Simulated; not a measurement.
**MgSe+ (doublet): correlated methods under varied settings at distance Se1–Mg2 = 2.846 Å**

Aim: run MgSe+ (doublet) at one geometry under a spread of methods and options, and see what each costs and gives.

Computed with an electronic-structure code, Gaussian basis. Level: the settings change from run to run.

42 further runs of the same task are left out: 23 for a known fault of the program, 15 that didn't finish, 4 set aside as unsound or not needed. Runs told in other sessions of the task aren't counted.

## Step 1: The system

The geometry derives from a PBE0/def2-TZVP stationary point (not a proven minimum). One bond is set to the value named and the two fragments are kept rigid. No spin-orbit coupling is included. The filled d shell of Se may be among the frozen orbitals whatever the setting's name suggests.

2 atoms, charge 1, spin multiplicity 2.

Atoms are counted from 1 here; the program's logs count them from 0.

Bond lengths: Se1–Mg2 2.846 Å.

## Step 2: CISD/def2-SVPD

File in.yaml:

```yaml
crystal:
  periodic: [false, false, false]
  atoms:
    - {symbol: Se, position_ang: [0.000000, 0.000000, 0.000000]}
    - {symbol: Mg, position_ang: [0.000000, 0.000000, 2.846000]}
basis:
  gaussian: {orbitals: def2-SVPD}
total_charge: 1
magnetization: {spin_polarized: false, initial_magnetization: 1}
correlation: {active_space: {ras: {orbitals: [3, 1, 39], electrons: 7, max_holes: 2, max_particles: 2}, fixed_orbitals: true}}
```

Run with:

```
> dft run in.yaml --threads 1 --pin off --events-out ev --progress --plain --max-ram 2393MiB
```

Standard output:

```text
Functional definition: HF
  name "HF"
  cite "Fock, Z. Phys. 61, 126 (1930) doi:10.1007/BF01340294"
  parent pbe
  exchange = exact_x
  correlation = 0
546 factors; integrals over basis functions are off by at most 6.3e-4 eV
mean field evaluation 1: about -70715.1669 eV, gradient 2.3e1 eV
mean field evaluation 2: about -70715.1744 eV, gradient 2.3e1 eV
mean field evaluation 4: about -70717.0421 eV, gradient 7.3e0 eV
mean field evaluation 8: about -70717.5363 eV, gradient 4.0e-1 eV
mean field evaluation 16: about -70717.5455 eV, gradient 4.3e-6 eV
mean field evaluation 32: about -70716.1552 eV, gradient 4.6e-3 eV
mean field evaluation 64: about -70716.1552 eV, gradient 1.4e-4 eV
mean field evaluation 96: about -70717.1455 eV, gradient 3.6e0 eV
mean field evaluation 128: about -70717.5448 eV, gradient 2.2e-1 eV
mean field -70717.54551125 eV, -2598.8218634644 hartree, gradient 4.1e-6 eV, S^2 0.750000; 8 other end points of the search recorded, 0 dependent functions left out
reference -70717.54551125 eV, -2598.8218634644 hartree; 23, 22 occupied and 39, 40 virtual orbitals, 546 factors
state -70721.02574285 eV, -2598.9497596167 hartree
Total energy: -70721.02574285 eV, -2598.9497596167 hartree
```

Wall time 4.3 s (1 thread of Arm Neoverse V1, shared host).

From the report: 9,878 determinants.

## Step 3: HF (UHF)/STO-3G

File in.yaml:

```yaml
crystal:
  periodic: [false, false, false]
  atoms:
    - {symbol: Se, position_ang: [0.000000, 0.000000, 0.000000]}
    - {symbol: Mg, position_ang: [0.000000, 0.000000, 2.846000]}
basis:
  gaussian: {orbitals: STO-3G}
total_charge: 1
magnetization: {spin_polarized: true, initial_magnetization: 1}
hamiltonian: {xc: hf}
output: {orbitals: {seedname: orbitals}}
```

Same command.

Standard output (excerpt; [...] marks lines left out):

```text
Functional definition: HF
  name "HF"
  cite "Fock, Z. Phys. 61, 126 (1930) doi:10.1007/BF01340294"
  parent pbe
[...]
256 factors; integrals over basis functions are off by at most 1.5e-4 eV
[...]
mean field -69947.47707860 eV, -2570.5223705356 hartree, gradient 3.9e-7 eV, S^2 1.751285; 5 other end points of the search recorded, 0 dependent functions left out
reference -69947.47707860 eV, -2570.5223705356 hartree; 23, 22 occupied and 4, 5 virtual orbitals, 256 factors
Total energy: -69947.47707860 eV, -2570.5223705356 hartree
```

It took 0.72 s on 1 thread of Arm Neoverse V1, shared host.

From the report: ⟨S²⟩ of the determinant 1.751 (pure doublet: 0.75). The determinant of HF (⟨S²⟩ 1.75) is far from a pure spin state, so its energy mixes those of several spin states; that is harmless only where they are near-degenerate.

## Step 4: BCCD on ROHF/cc-pVDZ

File in.yaml:

```yaml
crystal:
  periodic: [false, false, false]
  atoms:
    - {symbol: Se, position_ang: [0.000000, 0.000000, 0.000000]}
    - {symbol: Mg, position_ang: [0.000000, 0.000000, 2.846000]}
basis:
  gaussian: {orbitals: cc-pVDZ}
total_charge: 1
magnetization: {spin_polarized: false, initial_magnetization: 1}
correlation: {method: bccd, electrons: outside_noble_gas}
accuracy: high
scf: {lower_state_search: off}
```

Launched as before.

Standard output (excerpt; [...] marks lines left out):

```text
Functional definition: HF
  name "HF"
  cite "Fock, Z. Phys. 61, 126 (1930) doi:10.1007/BF01340294"
  parent pbe
[...]
831 factors; integrals over basis functions are off by at most 4.6e-9 eV
[...]
mean field -70726.70619678 eV, -2599.1585124483 hartree, gradient 1.9e-8 eV, S^2 0.750000; 0 other end points of the search recorded, 0 dependent functions left out
19 core orbitals not correlated: weight in the atoms' cores, before any rotation towards them, 1.000 or more for the frozen orbitals, at most 0.000 for the correlated occupied ones
reference -70726.70619678 eV, -2599.1585124483 hartree; 4, 3 occupied and 22, 23 virtual orbitals, 831 factors
second order -2.89559080 eV of doubles, -0.06512471 eV of singles
cycle   1  -3.32390483 eV  change   -3.6e-1 eV  update   7.4e-2
[...]
cycle  35  -3.51181243 eV  change  -5.2e-11 eV  update  3.9e-10
Total energy: -70730.21800921 eV, -2599.2875691746 hartree
Checks for a lower state left out: stability, starts, cluster_reference, orbital_swaps, neighbouring_geometries, increment
```

Run time: 2 s. Hardware: 1 thread of Arm Neoverse V1, shared host.

From the report: correlation -3.5118 eV; largest double amplitude 0.16.

## Step 5: CCSD on UHF/def2-SVPD

File in.yaml:

```yaml
crystal:
  periodic: [false, false, false]
  atoms:
    - {symbol: Se, position_ang: [0.000000, 0.000000, 0.000000]}
    - {symbol: Mg, position_ang: [0.000000, 0.000000, 2.846000]}
basis:
  gaussian: {orbitals: def2-SVPD}
total_charge: 1
magnetization: {spin_polarized: true, initial_magnetization: 1}
correlation: {method: ccsd, electrons: outside_noble_gas}
```

The command is unchanged.

Standard output (excerpt; [...] marks lines left out):

```text
Functional definition: HF
  name "HF"
  cite "Fock, Z. Phys. 61, 126 (1930) doi:10.1007/BF01340294"
  parent pbe
[...]
546 factors; integrals over basis functions are off by at most 6.3e-4 eV
[...]
mean field -70718.25316599 eV, -2598.8478692965 hartree, gradient 4.2e-6 eV, S^2 1.760569; 23 other end points of the search recorded, 0 dependent functions left out
determinant -70718.25316599 eV, -2598.8478692965 hartree, with singles and doubles -70720.91839127 eV, -2598.9458145189 hartree
determinant -70718.00568460 eV, -2598.8387745231 hartree, with singles and doubles -70721.19909206 eV, -2598.9561300826 hartree
determinant -70717.76985918 eV, -2598.8301080989 hartree, with singles and doubles -70720.51444018 eV, -2598.9309695903 hartree
determinant -70717.69290968 eV, -2598.8272802568 hartree, with singles and doubles -70721.13931141 eV, -2598.9539331844 hartree
[...]
determinant -70718.25316599 eV, -2598.8478692965 hartree, with singles and doubles -70720.92781547 eV, -2598.9461608519 hartree
determinant -70718.00568460 eV, -2598.8387745231 hartree, with singles and doubles -70721.23186261 eV, -2598.9573343781 hartree
determinant -70717.69290968 eV, -2598.8272802568 hartree, with singles and doubles -70721.18054737 eV, -2598.9554485779 hartree
determinant -70717.62819657 eV, -2598.8249020939 hartree, with singles and doubles -70721.22039779 eV, -2598.9569130538 hartree
19 core orbitals not correlated: weight in the atoms' cores, before any rotation towards them, 1.000 or more for the frozen orbitals, at most 0.000 for the correlated occupied ones
reference -70717.62819661 eV, -2598.8249020954 hartree; 4, 3 occupied and 39, 40 virtual orbitals, 546 factors
second order -2.97060824 eV of doubles, -0.00000000 eV of singles
cycle   1  -3.59220066 eV  change    5.6e-7 eV  update   3.7e-6
Total energy: -70721.22039727 eV, -2598.9569130347 hartree
```

Run time: 27 s. Hardware: 1 thread of Arm Neoverse V1, shared host.

From the report: ⟨S²⟩ of the determinant 0.790 (pure doublet: 0.75); correlation -3.5922 eV; T1 0.057; largest double amplitude 0.16.

## Step 6: BCCD(T) on UHF/cc-pVDZ

File in.yaml:

```yaml
crystal:
  periodic: [false, false, false]
  atoms:
    - {symbol: Se, position_ang: [0.000000, 0.000000, 0.000000]}
    - {symbol: Mg, position_ang: [0.000000, 0.000000, 2.846000]}
basis:
  gaussian: {orbitals: cc-pVDZ}
total_charge: 1
magnetization: {spin_polarized: true, initial_magnetization: 1}
correlation: {method: bccd_t, electrons: outside_noble_gas}
accuracy: high
output: {forces: true}
```

Launched as before.

Standard output (excerpt; [...] marks lines left out):

```text
Functional definition: HF
  name "HF"
  cite "Fock, Z. Phys. 61, 126 (1930) doi:10.1007/BF01340294"
  parent pbe
[...]
831 factors; integrals over basis functions are off by at most 4.6e-9 eV
[...]
mean field -70727.43941014 eV, -2599.1854575425 hartree, gradient 1.5e-8 eV, S^2 1.759281; 20 other end points of the search recorded, 0 dependent functions left out
determinant -70727.43941014 eV, -2599.1854575425 hartree, with singles and doubles -70729.97272105 eV, -2599.2785550012 hartree
determinant -70727.19165558 eV, -2599.1763527302 hartree, with singles and doubles -70730.19553028 eV, -2599.2867430895 hartree
determinant -70726.95010191 eV, -2599.1674757967 hartree, with singles and doubles -70729.57156685 eV, -2599.2638128562 hartree
determinant -70726.87158055 eV, -2599.1645901899 hartree, with singles and doubles -70730.12739741 eV, -2599.2842392524 hartree
[...]
determinant -70726.78390651 eV, -2599.1613682281 hartree, with singles and doubles -70730.21639896 eV, -2599.2875099992 hartree
19 core orbitals not correlated: weight in the atoms' cores, before any rotation towards them, 1.000 or more for the frozen orbitals, at most 0.000 for the correlated occupied ones
reference -70726.78390651 eV, -2599.1613682281 hartree; 4, 3 occupied and 22, 23 virtual orbitals, 831 factors
second order -2.81511810 eV of doubles, -0.00000000 eV of singles
cycle   1  -3.43823124 eV  change   -5.7e-3 eV  update   2.3e-2
[...]
cycle  45  -3.43677445 eV  change  -7.1e-11 eV  update  4.3e-10
perturbative correction -0.12238955 eV, -0.0044977330 hartree
[...]
Total energy: -70730.34307050 eV, -2599.2921650926 hartree
Atom 0 at     0.000000     0.000000     0.000000 Å, force    -0.000000    -0.000000     1.588610 eV/Å
Atom 1 at     0.000000     0.000000     2.846000 Å, force     0.000000     0.000000    -1.588610 eV/Å
Dipole moment:    -0.000000     0.000000     2.266213 e Å
```

It took 21 s on 1 thread of Arm Neoverse V1, shared host.

From the report: ⟨S²⟩ of the determinant 0.783 (pure doublet: 0.75); correlation -3.5592 eV; largest double amplitude 0.16.

## Step 7: BCCD(T) on UHF/STO-3G

File in.yaml:

```yaml
crystal:
  periodic: [false, false, false]
  atoms:
    - {symbol: Se, position_ang: [0.000000, 0.000000, 0.000000]}
    - {symbol: Mg, position_ang: [0.000000, 0.000000, 2.846000]}
basis:
  gaussian: {orbitals: STO-3G}
total_charge: 1
magnetization: {spin_polarized: true, initial_magnetization: 1}
correlation: {method: bccd_t, electrons: all}
```

Launched as before.

Standard output (excerpt; [...] marks lines left out):

```text
Functional definition: HF
  name "HF"
  cite "Fock, Z. Phys. 61, 126 (1930) doi:10.1007/BF01340294"
  parent pbe
[...]
256 factors; integrals over basis functions are off by at most 1.5e-4 eV
[...]
mean field -69947.47707860 eV, -2570.5223705356 hartree, gradient 4.4e-7 eV, S^2 1.751285; 19 other end points of the search recorded, 0 dependent functions left out
determinant -69947.47707860 eV, -2570.5223705356 hartree, with singles and doubles -69948.03691013 eV, -2570.5429439651 hartree
determinant -69947.34464355 eV, -2570.5175036374 hartree, with singles and doubles -69948.21717723 eV, -2570.5495686587 hartree
determinant -69946.72026980 eV, -2570.4945583251 hartree, with singles and doubles -69948.13413742 eV, -2570.5465170019 hartree
determinant -69946.71481035 eV, -2570.4943576940 hartree, with singles and doubles -69948.23387648 eV, -2570.5501823450 hartree
[...]
determinant -69947.34464355 eV, -2570.5175036374 hartree, with singles and doubles -69948.29283185 eV, -2570.5523489146 hartree
determinant -69946.72026980 eV, -2570.4945583251 hartree, with singles and doubles -69948.27594712 eV, -2570.5517284124 hartree
determinant -69946.71481035 eV, -2570.4943576940 hartree, with singles and doubles -69948.12366957 eV, -2570.5461323158 hartree
determinant -69946.39849644 eV, -2570.4827333726 hartree, with singles and doubles -69948.27844124 eV, -2570.5518200697 hartree
[...]
reference -69946.39849644 eV, -2570.4827333726 hartree; 23, 22 occupied and 4, 5 virtual orbitals, 256 factors
second order -1.21051938 eV of doubles, -0.00000000 eV of singles
cycle   1  -1.93460010 eV  change   -5.5e-2 eV  update   3.8e-2
[...]
cycle  13  -1.88393620 eV  change    5.2e-6 eV  update   3.6e-5
perturbative correction -0.04461939 eV, -0.0016397324 hartree
WARN: these amplitudes may be one of several solutions (largest doubles amplitude 0.31, level shift 0.51 eV)
Total energy: -69948.32705203 eV, -2570.5536064832 hartree
```

It took 12 s on 1 thread of Arm Neoverse V1, shared host.

From the report: ⟨S²⟩ of the determinant 0.769 (pure doublet: 0.75); correlation -1.9286 eV; largest double amplitude 0.31. The report flags that the cluster equations may have other roots.

## Step 8: CCSD(T) on ROHF/cc-pVTZ

File in.yaml:

```yaml
crystal:
  periodic: [false, false, false]
  atoms:
    - {symbol: Se, position_ang: [0.000000, 0.000000, 0.000000]}
    - {symbol: Mg, position_ang: [0.000000, 0.000000, 2.846000]}
basis:
  gaussian: {orbitals: cc-pVTZ}
total_charge: 1
magnetization: {spin_polarized: false, initial_magnetization: 1}
correlation: {method: ccsd_t, electrons: outside_noble_gas}
```

Same command.

Standard output (excerpt; [...] marks lines left out):

```text
Functional definition: HF
  name "HF"
  cite "Fock, Z. Phys. 61, 126 (1930) doi:10.1007/BF01340294"
  parent pbe
[...]
475 factors; integrals over basis functions are off by at most 9.1e-4 eV
[...]
mean field -70728.87919144 eV, -2599.2383685292 hartree, gradient 1.2e-6 eV, S^2 0.750000; 8 other end points of the search recorded, 0 dependent functions left out
[...]
determinant -70728.87919144 eV, -2599.2383685292 hartree, with singles and doubles -70733.40307583 eV, -2599.4046182140 hartree
determinant -70727.52919854 eV, -2599.1887572051 hartree, with singles and doubles -70731.62697709 eV, -2599.3393477893 hartree
determinant -70727.01063341 eV, -2599.1697002882 hartree, with singles and doubles -70731.40976737 eV, -2599.3313654793 hartree
unrestricted determinant -70729.63279682 eV, -2599.2660630162 hartree, S^2 1.7625
19 core orbitals not correlated: weight in the atoms' cores, before any rotation towards them, 1.000 or more for the frozen orbitals, at most 0.000 for the correlated occupied ones
reference -70728.87919144 eV, -2599.2383685292 hartree; 4, 3 occupied and 54, 55 virtual orbitals, 475 factors
second order -3.82564470 eV of doubles, -0.07946708 eV of singles
cycle   1  -4.46674450 eV  change   -1.1e-1 eV  update   2.8e-2
[...]
cycle  13  -4.48496022 eV  change    7.6e-7 eV  update   7.0e-6
perturbative correction -0.21865985 eV, -0.0080356014 hartree
Total energy: -70733.58281151 eV, -2599.4112233787 hartree
```

It took 20 s on 1 thread of Arm Neoverse V1, shared host.

From the report: correlation -4.7036 eV; T1 0.035; largest double amplitude 0.15.

## Step 9: CCSD/cc-pVDZ

File in.yaml:

```yaml
crystal:
  periodic: [false, false, false]
  atoms:
    - {symbol: Se, position_ang: [0.000000, 0.000000, 0.000000]}
    - {symbol: Mg, position_ang: [0.000000, 0.000000, 2.846000]}
basis:
  gaussian: {orbitals: cc-pVDZ}
total_charge: 1
magnetization: {spin_polarized: false, initial_magnetization: 1}
hamiltonian: {xc: {name: PBE0}}
correlation: {method: ccsd, electrons: outside_noble_gas}
```

Launched as before.

Standard output (excerpt; [...] marks lines left out):

```text
Functional definition: PBE0
  name "PBE0"
  cite "Adamo & Barone, J. Chem. Phys. 110, 6158 (1999) doi:10.1063/1.478522"
  cite "Perdew, Burke & Ernzerhof, Phys. Rev. Lett. 77, 3865 (1996) doi:10.1103/PhysRevLett.77.3865"
  parent pbe
[...]
493 factors; integrals over basis functions are off by at most 9.0e-4 eV
[...]
mean field -70774.26761658 eV, -2600.9063623878 hartree, gradient 8.4e-7 eV, S^2 0.750000; 2 other end points of the search recorded, 0 dependent functions left out
[...]
unrestricted determinant -70727.43939197 eV, -2599.1854568745 hartree, S^2 1.7593
19 core orbitals not correlated: weight in the atoms' cores, before any rotation towards them, 1.000 or more for the frozen orbitals, at most 0.000 for the correlated occupied ones
reference -70726.47294800 eV, -2599.1499407139 hartree; 4, 3 occupied and 22, 23 virtual orbitals, 493 factors
second order -3.03021225 eV of doubles, -0.15267143 eV of singles
cycle   1  -3.43446622 eV  change   -2.5e-1 eV  update   7.2e-2
[...]
cycle  15  -3.61829010 eV  change    2.8e-6 eV  update   4.2e-6
Total energy: -70730.09123810 eV, -2599.2829104225 hartree
```

Wall time 3.6 s (1 thread of Arm Neoverse V1, shared host).

From the report: correlation -3.6183 eV; T1 0.034; largest double amplitude 0.17. The orbitals are Kohn-Sham ones, so correlation energy and T1 don't compare with those on Hartree-Fock orbitals.

## Step 10: BCCD on UHF/def2-SVP

File in.yaml:

```yaml
crystal:
  periodic: [false, false, false]
  atoms:
    - {symbol: Se, position_ang: [0.000000, 0.000000, 0.000000]}
    - {symbol: Mg, position_ang: [0.000000, 0.000000, 2.846000]}
basis:
  gaussian: {orbitals: def2-SVP}
total_charge: 1
magnetization: {spin_polarized: true, initial_magnetization: 1}
hamiltonian: {pseudopotentials: {relativity: scalar}}
correlation: {method: bccd, electrons: valence, diis_vectors: 1}
output: {forces: true}
```

The command is unchanged.

Standard output (excerpt; [...] marks lines left out):

```text
Functional definition: HF
  name "HF"
  cite "Fock, Z. Phys. 61, 126 (1930) doi:10.1007/BF01340294"
  parent pbe
[...]
451 factors; integrals over basis functions are off by at most 2.5e-4 eV
[...]
mean field -71322.83322291 eV, -2621.0657765891 hartree, gradient 3.7e-7 eV, S^2 1.759085; 20 other end points of the search recorded, 0 dependent functions left out
determinant -71322.83322291 eV, -2621.0657765891 hartree, with singles and doubles -71328.47314419 eV, -2621.2730398735 hartree
determinant -71322.58903029 eV, -2621.0568026758 hartree, with singles and doubles -71328.71503911 eV, -2621.2819293479 hartree
determinant -71322.34357709 eV, -2621.0477824373 hartree, with singles and doubles -71328.06101797 eV, -2621.2578945142 hartree
determinant -71322.25952912 eV, -2621.0446937314 hartree, with singles and doubles -71328.63523634 eV, -2621.2789966501 hartree
[...]
determinant -71322.25952912 eV, -2621.0446937314 hartree, with singles and doubles -71328.67941975 eV, -2621.2806203605 hartree
determinant -71322.17244959 eV, -2621.0414936176 hartree, with singles and doubles -71328.72338988 eV, -2621.2822362330 hartree
10 core orbitals not correlated: weight in the atoms' cores, before any rotation towards them, 1.000 or more for the frozen orbitals, at most 0.000 for the correlated occupied ones
reference -71322.17244959 eV, -2621.0414936176 hartree; 13, 12 occupied and 27, 28 virtual orbitals, 451 factors
second order -6.17511649 eV of doubles, -0.00000000 eV of singles
cycle   1  -6.55036435 eV  change    5.8e-4 eV  update   2.3e-2
[...]
cycle  55  -6.55040689 eV  change    6.6e-7 eV  update   2.7e-6
[...]
Total energy: -71328.72285648 eV, -2621.2822166307 hartree
Relativity: scalar
Atom 0 at     0.000000     0.000000     0.000000 Å, force     0.000000     0.000000     1.542338 eV/Å
Atom 1 at     0.000000     0.000000     2.846000 Å, force     0.000000     0.000000    -1.542338 eV/Å
Dipole moment:    -0.000000    -0.000000     2.314317 e Å
```

It took 42 s on 1 thread of Arm Neoverse V1, shared host.

From the report: ⟨S²⟩ of the determinant 0.784 (pure doublet: 0.75); correlation -6.5504 eV; largest double amplitude 0.16.

## Step 11: The runs in one table

Where basis and cores are those of an earlier FCI/cc-pVDZ run (-70730.3870 eV), and the records show the same count of frozen orbitals and kind of state, the miss against it is given; a blank cell means that this couldn't be shown. † marks a result that the program doubts.

| level | correlated | functions | energy (eV) | from FCI (meV) | time |
| --- | --- | --- | --- | --- | --- |
| CISD/def2-SVPD | outside noble gas | 62 | -70721.0257 |  | 4.3 s |
| HF (UHF)/STO-3G |  | 27 | -69947.4771 |  | 0.72 s |
| BCCD on ROHF/cc-pVDZ | outside noble gas | 45 | -70730.2180 | 169.0 | 2 s |
| CCSD on UHF/def2-SVPD | outside noble gas | 62 | -70721.2204 |  | 27 s |
| BCCD(T) on UHF/cc-pVDZ | outside noble gas | 45 | -70730.3431 | 43.9 | 21 s |
| BCCD(T) on UHF/STO-3G † | all | 27 | -69948.3271 |  | 12 s |
| CCSD(T) on ROHF/cc-pVTZ | outside noble gas | 77 | -70733.5828 |  | 20 s |
| CCSD/cc-pVDZ (on PBE0 orbitals) | outside noble gas | 45 | -70730.0912 | 295.8 | 3.6 s |
| BCCD on UHF/def2-SVP (relativity set) | valence | 50 | -71328.7229 |  | 42 s |

## Step 12: Results

```
quantity                                        value
    runs                                            9
quickest                      HF (UHF)/STO-3G, 0.72 s
 slowest  BCCD on UHF/def2-SVP (relativity set), 42 s
```

Total energies in different bases, with other cores or another treatment of relativity can't be set against each other. «valence» and «outside noble gas» are the program's key words; the logs give how many orbitals each freezes, and for Ga to Kr the 3d shell needn't follow the word's plain sense. BCCD on UHF/def2-SVP (relativity set) took 58 times as long as HF (UHF)/STO-3G; the jobs differ in more than the method. Among the correlated runs with a miss given, it spans +44 to +296 meV. Cores frozen from Kohn-Sham orbitals shift the total energy.
